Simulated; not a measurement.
**C₃H₉OV: a spread of methods and bases**

How do the results and run time of C₃H₉OV respond when the settings are drawn wide?

Program: an electronic-structure code, Gaussian basis. Level of theory: the settings change from run to run. These are calculated values, not measurements.

## (1) The geometry

An earlier PBE0-D4 in a triple-zeta def2 set relaxation fixed the geometry.

SMILES `[CH3][V]([CH3])([CH3])=[O]`, 14 atoms, charge 0, spin multiplicity 1.

Atoms are counted from 1 here; the program's logs count them from 0.

Bond lengths: C1–V2 2.004 Å, C1–H6 1.096 Å, C1–H7 1.093 Å, C1–H8 1.093 Å, V2–C3 2.004 Å, V2–C4 2.004 Å, V2–O5 1.555 Å, C3–H9 1.093 Å, C3–H10 1.096 Å, C3–H11 1.093 Å, C4–H12 1.096 Å, C4–H13 1.093 Å, C4–H14 1.094 Å. Angles: V2–C1–H6 108.2°, V2–C1–H7 109.7°, V2–C1–H8 110.1°, H6–C1–H7 109.9°, H6–C1–H8 110.0°, H7–C1–H8 108.9°, C1–V2–C3 111.6°, C1–V2–C4 111.6°, C1–V2–O5 107.2°, C3–V2–C4 111.7°, C3–V2–O5 107.2°, C4–V2–O5 107.2°, V2–C3–H9 109.9°, V2–C3–H10 108.2°, V2–C3–H11 109.8°, H9–C3–H10 110.0°, H9–C3–H11 108.9°, H10–C3–H11 110.0° and more.

As a file:

```mol
C3H9OV
  3D, bonds by distance, orders not assigned

 14 13  0  0  0  0  0  0  0  0999 V2000
   -1.5017    1.1917    0.0025 C   0  0
    0.2601    0.2756   -0.2705 V   0  0
    1.2485    0.0460    1.4580 C   0  0
    0.0439   -1.4675   -1.2362 C   0  0
    1.1239    1.1992   -1.1754 O   0  0
   -2.1304    0.5452    0.6250 H   0  0
   -1.3449    2.1518    0.5018 H   0  0
   -1.9864    1.3690   -0.9611 H   0  0
    1.3981    1.0187    1.9341 H   0  0
    0.6524   -0.6021    2.1101 H   0  0
    2.2244   -0.4097    1.2699 H   0  0
   -0.5269   -2.1467   -0.5933 H   0  0
    1.0217   -1.8996   -1.4633 H   0  0
   -0.4957   -1.3008   -2.1729 H   0  0
  1  2  8  0
  2  3  8  0
  2  4  8  0
  2  5  8  0
  1  6  8  0
  1  7  8  0
  1  8  8  0
  3  9  8  0
  3 10  8  0
  3 11  8  0
  4 12  8  0
  4 13  8  0
  4 14  8  0
M  END
```

## (2) wPBEh/cc-pVTZ-DK

Options: charge +1, multiplicity 2, coordinates scaled by 1.12.

Contents of in.yaml:

```yaml
crystal:
  periodic: [false, false, false]
  atoms:
    - {symbol: C, position_ang: [-1.681861, 1.334686, 0.002810]}
    - {symbol: V, position_ang: [0.291367, 0.308630, -0.303015]}
    - {symbol: C, position_ang: [1.398333, 0.051494, 1.632982]}
    - {symbol: C, position_ang: [0.049115, -1.643559, -1.384585]}
    - {symbol: O, position_ang: [1.258719, 1.343136, -1.316449]}
    - {symbol: H, position_ang: [-2.386011, 0.610664, 0.700014]}
    - {symbol: H, position_ang: [-1.506252, 2.410024, 0.561971]}
    - {symbol: H, position_ang: [-2.224806, 1.533241, -1.076395]}
    - {symbol: H, position_ang: [1.565913, 1.140978, 2.166194]}
    - {symbol: H, position_ang: [0.730729, -0.674357, 2.363358]}
    - {symbol: H, position_ang: [2.491321, -0.458894, 1.422271]}
    - {symbol: H, position_ang: [-0.590131, -2.404353, -0.664454]}
    - {symbol: H, position_ang: [1.144283, -2.127526, -1.638887]}
    - {symbol: H, position_ang: [-0.555165, -1.456869, -2.433672]}
basis:
  gaussian: {orbitals: cc-pVTZ-DK}
total_charge: 1
magnetization: {spin_polarized: true, initial_magnetization: 1}
hamiltonian: {xc: {name: wPBEh}}
```

Command:

```bash
dft run in.yaml --threads 4 --pin off --events-out ev --progress --plain --max-ram 11315MiB
```

What it wrote:

```text
Functional definition: wPBEh
  name "wPBEh"
  cite "Heyd, Scuseria & Ernzerhof, J. Chem. Phys. 118, 8207 (2003) doi:10.1063/1.1564060"
  cite "Krukau, Vydrov, Izmaylov & Scuseria, J. Chem. Phys. 125, 224106 (2006) doi:10.1063/1.2404663"
  cite "Heyd & Scuseria, J. Chem. Phys. 120, 7274 (2004) doi:10.1063/1.1668634"
  cite "Ernzerhof & Perdew, J. Chem. Phys. 109, 3313 (1998) doi:10.1063/1.476928"
  cite "Perdew, Burke & Ernzerhof, Phys. Rev. Lett. 77, 3865 (1996) doi:10.1103/PhysRevLett.77.3865"
  parent pbe
  parameter a = 0.25
  parameter omega = 0.11/bohr
  exchange = wpbe_x - a*pbe_x_sr(omega) + a*exact_x_sr(omega)
  correlation = pbe_c
1817 factors; their error is unknown
150 factors; integrals over basis functions are off by at most 4.8e-7 eV
mean field evaluation 1: about -31087.1883 eV, gradient 8.8e1 eV
mean field evaluation 2: about -30521.2008 eV, gradient 4.0e2 eV
mean field evaluation 4: about -31100.9677 eV, gradient 6.6e1 eV
mean field evaluation 8: about -31116.8842 eV, gradient 1.0e1 eV
mean field evaluation 16: about -31117.2578 eV, gradient 3.2e-1 eV
mean field evaluation 32: about -31117.3995 eV, gradient 1.8e-5 eV
mean field evaluation 64: about -31117.3989 eV, gradient 5.7e-2 eV
mean field evaluation 96: about -31117.3971 eV, gradient 1.2e-1 eV
mean field -31117.39953619 eV, -1143.5433408240 hartree, gradient 8.8e-6 eV, S^2 1.151276; 8 other end points of the search recorded, 0 dependent functions left out
reference -31117.39959288 eV, -1143.5433429072 hartree; 29, 28 occupied and 285, 286 virtual orbitals, 1817 factors
Total energy: -31117.39959288 eV, -1143.5433429072 hartree
Relativity: scalar
```

Wall time 57 s (4 threads of AMD EPYC 9R45, shared host); peak memory 2.1 GiB.

⟨S²⟩ 1.151. The spin excess of 0.40 shows a contaminated determinant.

## (3) B2GP-PLYP/def2-TZVP

Options: high accuracy.

Contents of in.yaml:

```yaml
crystal:
  periodic: [false, false, false]
  atoms:
    - {symbol: C, position_ang: [-1.501662, 1.191684, 0.002509]}
    - {symbol: V, position_ang: [0.260149, 0.275563, -0.270549]}
    - {symbol: C, position_ang: [1.248512, 0.045977, 1.458020]}
    - {symbol: C, position_ang: [0.043853, -1.467463, -1.236237]}
    - {symbol: O, position_ang: [1.123856, 1.199228, -1.175401]}
    - {symbol: H, position_ang: [-2.130367, 0.545236, 0.625012]}
    - {symbol: H, position_ang: [-1.344868, 2.151807, 0.501760]}
    - {symbol: H, position_ang: [-1.986434, 1.368965, -0.961067]}
    - {symbol: H, position_ang: [1.398136, 1.018730, 1.934102]}
    - {symbol: H, position_ang: [0.652437, -0.602104, 2.110141]}
    - {symbol: H, position_ang: [2.224394, -0.409727, 1.269885]}
    - {symbol: H, position_ang: [-0.526903, -2.146743, -0.593262]}
    - {symbol: H, position_ang: [1.021681, -1.899576, -1.463292]}
    - {symbol: H, position_ang: [-0.495683, -1.300776, -2.172921]}
basis:
  gaussian: {orbitals: def2-TZVP}
hamiltonian: {xc: {name: B2GP-PLYP}}
accuracy: high
output: {forces: true}
```

Same command.

What it wrote, shortened:

```text
Functional definition: B2GP-PLYP
  name "B2GP-PLYP"
  cite "Karton, Tarnopolsky, Lamère, Schatz & Martin, J. Phys. Chem. A 112, 12868 (2008) doi:10.1021/jp801805p"
  cite "Becke, Phys. Rev. A 38, 3098 (1988) doi:10.1103/PhysRevA.38.3098"
  cite "Lee, Yang & Parr, Phys. Rev. B 37, 785 (1988) doi:10.1103/PhysRevB.37.785"
[...]
4266 factors; integrals over basis functions are off by at most 2.3e-8 eV
[...]
mean field -30966.87057599 eV, -1138.0115035689 hartree, gradient 4.1e-8 eV, S^2 0.000000; 0 other end points of the search recorded, 0 dependent functions left out
9 core orbitals not correlated: weight in the atoms' cores, before any rotation towards them, 1.000 or more for the frozen orbitals, at most 0.000 for the correlated occupied ones
reference -30966.87060078 eV, -1138.0115044798 hartree; 20, 20 occupied and 194, 194 virtual orbitals, 4266 factors
[...]
Atom 4 at     1.123856     1.199228    -1.175401 Å, force     1.065262     1.140697    -1.117048 eV/Å
Atom 5 at    -2.130367     0.545236     0.625012 Å, force     0.082625     0.034205    -0.054700 eV/Å
Atom 6 at    -1.344868     2.151807     0.501760 Å, force    -0.033407    -0.054556    -0.032070 eV/Å
Atom 7 at    -1.986434     1.368965    -0.961067 Å, force     0.009518     0.001588     0.072249 eV/Å
Atom 8 at     1.398136     1.018730     1.934102 Å, force     0.004788    -0.071733    -0.010433 eV/Å
Atom 9 at     0.652437    -0.602104     2.110141 Å, force     0.029069     0.055972    -0.083710 eV/Å
Atom 10 at     2.224394    -0.409727     1.269885 Å, force    -0.054465     0.029045     0.036208 eV/Å
Atom 11 at    -0.526903    -2.146743    -0.593262 Å, force     0.049521     0.086175    -0.033203 eV/Å
Atom 12 at     1.021681    -1.899576    -1.463292 Å, force    -0.072980     0.004150     0.001228 eV/Å
Atom 13 at    -0.495683    -1.300776    -2.172921 Å, force     0.036497    -0.032094     0.052188 eV/Å
Dipole moment:    -0.186765    -0.198156     0.194536 e Å
```

It took 19 s on 4 threads of AMD EPYC 9R45, shared host; peak memory 1.7 GiB.

Largest force 1.944 eV/Å, dipole 1.61 D.

## (4) r2SCAN/def2-mTZVP

This run has multiplicity 3, D3(BJ) dispersion, relativity set to none, high accuracy.

in.yaml, as its differences from that of step 3:

```diff
@@ -18,5 +18,5 @@
 basis:
-  gaussian: {orbitals: def2-TZVP}
-hamiltonian: {xc: {name: B2GP-PLYP}}
+  gaussian: {orbitals: def2-mTZVP}
+magnetization: {spin_polarized: true, initial_magnetization: 2}
+hamiltonian: {xc: {name: r2SCAN}, dispersion: d3bj, pseudopotentials: {relativity: none}}
 accuracy: high
-output: {forces: true}
```

Launched as before.

What it wrote, shortened:

```text
Warning: the engine holds no damping parameters fitted to this dispersion correction and functional, so the run takes those fitted to r2scan beside the three-body term, which d3bj leaves out (hamiltonian.dispersion, under Limitations)
Functional definition: r2SCAN
  name "r2SCAN"
  cite "Furness, Kaplan, Ning, Perdew & Sun, J. Phys. Chem. Lett. 11, 8208 (2020) doi:10.1021/acs.jpclett.0c02405"
  cite "Furness, Kaplan, Ning, Perdew & Sun, J. Phys. Chem. Lett. 11, 9248 (2020) doi:10.1021/acs.jpclett.0c03077"
  parent r2scan
[...]
2995 factors; integrals over basis functions are off by at most 4.3e-9 eV
[...]
mean field -30988.07163472 eV, -1138.7906281066 hartree, gradient 2.0e-8 eV, S^2 2.013089; 18 other end points of the search recorded, 0 dependent functions left out
reference -30988.07163897 eV, -1138.7906282627 hartree; 30, 28 occupied and 111, 113 virtual orbitals, 2995 factors
Total energy: -30988.15820232 eV, -1138.7938094071 hartree
```

Wall time 67 s (4 threads of AMD EPYC 9R45, shared host); peak memory 1.1 GiB.

⟨S²⟩ 2.013.

## (5) revPBE/x2c-TZVPPall

Options: atoms shaken by 0.08 Å, D3(BJ) with three-body dispersion.

Contents of in.yaml:

```yaml
crystal:
  periodic: [false, false, false]
  atoms:
    - {symbol: C, position_ang: [-1.435209, 1.092307, -0.049466]}
    - {symbol: V, position_ang: [0.356426, 0.325559, -0.267659]}
    - {symbol: C, position_ang: [1.187913, -0.013946, 1.431539]}
    - {symbol: C, position_ang: [0.031219, -1.421817, -1.128038]}
    - {symbol: O, position_ang: [1.107921, 1.270664, -1.120551]}
    - {symbol: H, position_ang: [-2.249462, 0.520333, 0.758471]}
    - {symbol: H, position_ang: [-1.320269, 2.176974, 0.561396]}
    - {symbol: H, position_ang: [-1.927361, 1.469908, -0.892625]}
    - {symbol: H, position_ang: [1.476030, 0.933605, 1.951817]}
    - {symbol: H, position_ang: [0.619467, -0.648284, 2.140426]}
    - {symbol: H, position_ang: [2.191385, -0.481421, 1.263303]}
    - {symbol: H, position_ang: [-0.557896, -2.028222, -0.535733]}
    - {symbol: H, position_ang: [1.084150, -1.960357, -1.473692]}
    - {symbol: H, position_ang: [-0.393179, -1.393530, -2.098542]}
basis:
  gaussian: {orbitals: x2c-TZVPPall}
hamiltonian: {xc: {name: revPBE}, dispersion: d3bjatm}
```

Launched as before.

What it wrote:

```text
Functional definition: revPBE
  name "revPBE"
  cite "Zhang & Yang, Phys. Rev. Lett. 80, 890 (1998) doi:10.1103/PhysRevLett.80.890"
  cite "Perdew, Burke & Ernzerhof, Phys. Rev. Lett. 77, 3865 (1996) doi:10.1103/PhysRevLett.77.3865"
  parameter kappa = 1.245
  parameter beta = 0.06672455060314922
  exchange = pbe_x(kappa = kappa, mu = beta*pi^2/3)
  correlation = pbe_c(beta = beta)
1673 factors; their error is unknown
mean field evaluation 1: about -31112.0169 eV, gradient 1.1e2 eV
mean field evaluation 2: about -30909.6105 eV, gradient 4.0e2 eV
mean field evaluation 4: about -31115.0327 eV, gradient 1.3e2 eV
mean field evaluation 8: about -31137.1391 eV, gradient 3.5e0 eV
mean field evaluation 16: about -31137.1364 eV, gradient 1.6e-1 eV
mean field -31137.13645432 eV, -1144.2686591870 hartree, gradient 7.9e-5 eV, S^2 0.000000; 0 other end points of the search recorded, 0 dependent functions left out
reference -31137.13651968 eV, -1144.2686615890 hartree; 29, 29 occupied and 285, 285 virtual orbitals, 1673 factors
Total energy: -31137.85609246 eV, -1144.2951054008 hartree
Relativity: scalar
```

Run time: 1.4 s. Hardware: 4 threads of AMD EPYC 9R45, shared host; peak memory 0.51 GiB.

## (6) r2SCAN0/cc-pVDZ

Set apart from the defaults: multiplicity 3, restricted open-shell orbitals, finite nuclei, D4 dispersion.

Contents of in.yaml:

```yaml
crystal:
  periodic: [false, false, false]
  atoms:
    - {symbol: C, position_ang: [-1.501662, 1.191684, 0.002509]}
    - {symbol: V, position_ang: [0.260149, 0.275563, -0.270549]}
    - {symbol: C, position_ang: [1.248512, 0.045977, 1.458020]}
    - {symbol: C, position_ang: [0.043853, -1.467463, -1.236237]}
    - {symbol: O, position_ang: [1.123856, 1.199228, -1.175401]}
    - {symbol: H, position_ang: [-2.130367, 0.545236, 0.625012]}
    - {symbol: H, position_ang: [-1.344868, 2.151807, 0.501760]}
    - {symbol: H, position_ang: [-1.986434, 1.368965, -0.961067]}
    - {symbol: H, position_ang: [1.398136, 1.018730, 1.934102]}
    - {symbol: H, position_ang: [0.652437, -0.602104, 2.110141]}
    - {symbol: H, position_ang: [2.224394, -0.409727, 1.269885]}
    - {symbol: H, position_ang: [-0.526903, -2.146743, -0.593262]}
    - {symbol: H, position_ang: [1.021681, -1.899576, -1.463292]}
    - {symbol: H, position_ang: [-0.495683, -1.300776, -2.172921]}
basis:
  gaussian: {orbitals: cc-pVDZ, nuclear_model: gaussian}
magnetization: {spin_polarized: false, initial_magnetization: 2}
hamiltonian: {xc: {name: r2SCAN0}, dispersion: d4}
output: {forces: true}
```

Same command.

What it wrote, shortened:

```text
Functional definition: r2SCAN0
  name "r2SCAN0"
  cite "Bursch, Neugebauer, Ehlert & Grimme, J. Chem. Phys. 156, 134105 (2022) doi:10.1063/5.0086040"
  cite "Furness, Kaplan, Ning, Perdew & Sun, J. Phys. Chem. Lett. 11, 8208 (2020) doi:10.1021/acs.jpclett.0c02405"
  cite "Furness, Kaplan, Ning, Perdew & Sun, J. Phys. Chem. Lett. 11, 9248 (2020) doi:10.1021/acs.jpclett.0c03077"
  parent r2scan
[...]
1380 factors; integrals over basis functions are off by at most 1.2e-3 eV
[...]
mean field -30984.95199509 eV, -1138.6759834649 hartree, gradient 2.8e-7 eV, S^2 2.000000; 8 other end points of the search recorded, 0 dependent functions left out
[...]
reference -30984.95202021 eV, -1138.6759843879 hartree; 30, 28 occupied and 114, 116 virtual orbitals, 1380 factors
Total energy: -30985.03233969 eV, -1138.6789360745 hartree
[...]
Atom 4 at     1.123856     1.199228    -1.175401 Å, force     0.801078     0.499287    -0.076562 eV/Å
Atom 5 at    -2.130367     0.545236     0.625012 Å, force    -0.222393    -0.010682     0.110346 eV/Å
Atom 6 at    -1.344868     2.151807     0.501760 Å, force     0.047927     0.129592     0.075372 eV/Å
Atom 7 at    -1.986434     1.368965    -0.961067 Å, force     0.054662    -0.052942    -0.217782 eV/Å
Atom 8 at     1.398136     1.018730     1.934102 Å, force    -0.303353     0.360206    -0.372721 eV/Å
Atom 9 at     0.652437    -0.602104     2.110141 Å, force    -0.468222    -0.086571    -0.397049 eV/Å
Atom 10 at     2.224394    -0.409727     1.269885 Å, force    -0.033842    -0.105934    -0.584472 eV/Å
Atom 11 at    -0.526903    -2.146743    -0.593262 Å, force    -0.092477    -0.234821     0.004781 eV/Å
Atom 12 at     1.021681    -1.899576    -1.463292 Å, force     0.161634    -0.032511    -0.007886 eV/Å
Atom 13 at    -0.495683    -1.300776    -2.172921 Å, force    -0.090006     0.180966    -0.097411 eV/Å
Dipole moment:    -0.047597    -0.377579     0.751420 e Å
```

It took 44 s on 4 threads of AMD EPYC 9R45, shared host; peak memory 0.7 GiB.

Largest force 4.116 eV/Å, dipole 4.05 D.

## (7) B2GP-PLYP/def2-mTZVPP

This run has relativity set to none, high accuracy.

in.yaml, as its differences from that of step 6:

```diff
@@ -18,5 +18,4 @@
 basis:
-  gaussian: {orbitals: cc-pVDZ, nuclear_model: gaussian}
-magnetization: {spin_polarized: false, initial_magnetization: 2}
-hamiltonian: {xc: {name: r2SCAN0}, dispersion: d4}
-output: {forces: true}
+  gaussian: {orbitals: def2-mTZVPP}
+hamiltonian: {xc: {name: B2GP-PLYP}, pseudopotentials: {relativity: none}}
+accuracy: high
```

Same command.

What it wrote, shortened:

```text
Functional definition: B2GP-PLYP
  name "B2GP-PLYP"
  cite "Karton, Tarnopolsky, Lamère, Schatz & Martin, J. Phys. Chem. A 112, 12868 (2008) doi:10.1021/jp801805p"
  cite "Becke, Phys. Rev. A 38, 3098 (1988) doi:10.1103/PhysRevA.38.3098"
  cite "Lee, Yang & Parr, Phys. Rev. B 37, 785 (1988) doi:10.1103/PhysRevB.37.785"
[...]
3568 factors; integrals over basis functions are off by at most 1.9e-8 eV
[...]
mean field -30966.33596581 eV, -1137.9918570071 hartree, gradient 9.1e-8 eV, S^2 0.000000; 0 other end points of the search recorded, 0 dependent functions left out
9 core orbitals not correlated: weight in the atoms' cores, before any rotation towards them, 1.000 or more for the frozen orbitals, at most 0.000 for the correlated occupied ones
reference -30966.33598955 eV, -1137.9918578797 hartree; 20, 20 occupied and 130, 130 virtual orbitals, 3568 factors
second order -39.14835572 eV of doubles, -0.00000000 eV of singles
Total energy: -30980.42939761 eV, -1138.5097810729 hartree
```

It took 4.1 s on 4 threads of AMD EPYC 9R45, shared host; peak memory 0.92 GiB.

## (8) PBEsol/ANO-RCC-VTZP

This run has unrestricted orbitals, finite nuclei, a point charge of -1.00 e beside it.

in.yaml, as its differences from that of step 7:

```diff
@@ -18,4 +18,5 @@
 basis:
-  gaussian: {orbitals: def2-mTZVPP}
-hamiltonian: {xc: {name: B2GP-PLYP}, pseudopotentials: {relativity: none}}
-accuracy: high
+  gaussian: {orbitals: ANO-RCC-VTZP, nuclear_model: gaussian, point_charges: [{charge: -1.00, position_ang: [7.115, -0.743, -0.547]}]}
+magnetization: {spin_polarized: true, initial_magnetization: 0}
+hamiltonian: {xc: {name: PBEsol}}
+output: {forces: true}
```

The command is unchanged.

What it wrote, shortened:

```text
Functional definition: PBEsol
  name "PBEsol"
  cite "Perdew et al., Phys. Rev. Lett. 100, 136406 (2008) doi:10.1103/PhysRevLett.100.136406"
  cite "Perdew, Burke & Ernzerhof, Phys. Rev. Lett. 77, 3865 (1996) doi:10.1103/PhysRevLett.77.3865"
  parent pbesol
[...]
1900 factors; their error is unknown
[...]
mean field -31081.26055828 eV, -1142.2152578819 hartree, gradient 8.3e-6 eV, S^2 0.000000; 0 other end points of the search recorded, 0 dependent functions left out
[...]
reference -31081.26064477 eV, -1142.2152610601 hartree; 29, 29 occupied and 276, 276 virtual orbitals, 1900 factors
Total energy: -31081.26064477 eV, -1142.2152610601 hartree
Relativity: scalar
Atom 0 at    -1.501662     1.191684     0.002509 Å, force     0.150849    -0.072947    -0.037752 eV/Å
Atom 1 at     0.260149     0.275563    -0.270549 Å, force    -0.175865    -0.591296     0.538981 eV/Å
[...]
Atom 4 at     1.123856     1.199228    -1.175401 Å, force     0.276525     0.420181    -0.381889 eV/Å
Atom 5 at    -2.130367     0.545236     0.625012 Å, force    -0.160607    -0.174790     0.166570 eV/Å
Atom 6 at    -1.344868     2.151807     0.501760 Å, force     0.041779     0.271037     0.128065 eV/Å
Atom 7 at    -1.986434     1.368965    -0.961067 Å, force    -0.136002     0.065469    -0.267028 eV/Å
Atom 8 at     1.398136     1.018730     1.934102 Å, force     0.081901     0.276511     0.114996 eV/Å
Atom 9 at     0.652437    -0.602104     2.110141 Å, force    -0.207535    -0.182993     0.151287 eV/Å
Atom 10 at     2.224394    -0.409727     1.269885 Å, force     0.316107    -0.087081    -0.093952 eV/Å
Atom 11 at    -0.526903    -2.146743    -0.593262 Å, force    -0.155968    -0.163973     0.197305 eV/Å
Atom 12 at     1.021681    -1.899576    -1.463292 Å, force     0.294037    -0.087444    -0.062324 eV/Å
Atom 13 at    -0.495683    -1.300776    -2.172921 Å, force    -0.136526     0.048527    -0.276950 eV/Å
Dipole moment:    -0.023224    -0.298232     0.259323 e Å
```

Wall time 6.5 s (4 threads of AMD EPYC 9R45, shared host); peak memory 0.84 GiB.

Largest force 0.819 eV/Å, dipole 1.90 D, ⟨S²⟩ 0.000.

[end of part 1 of 2]
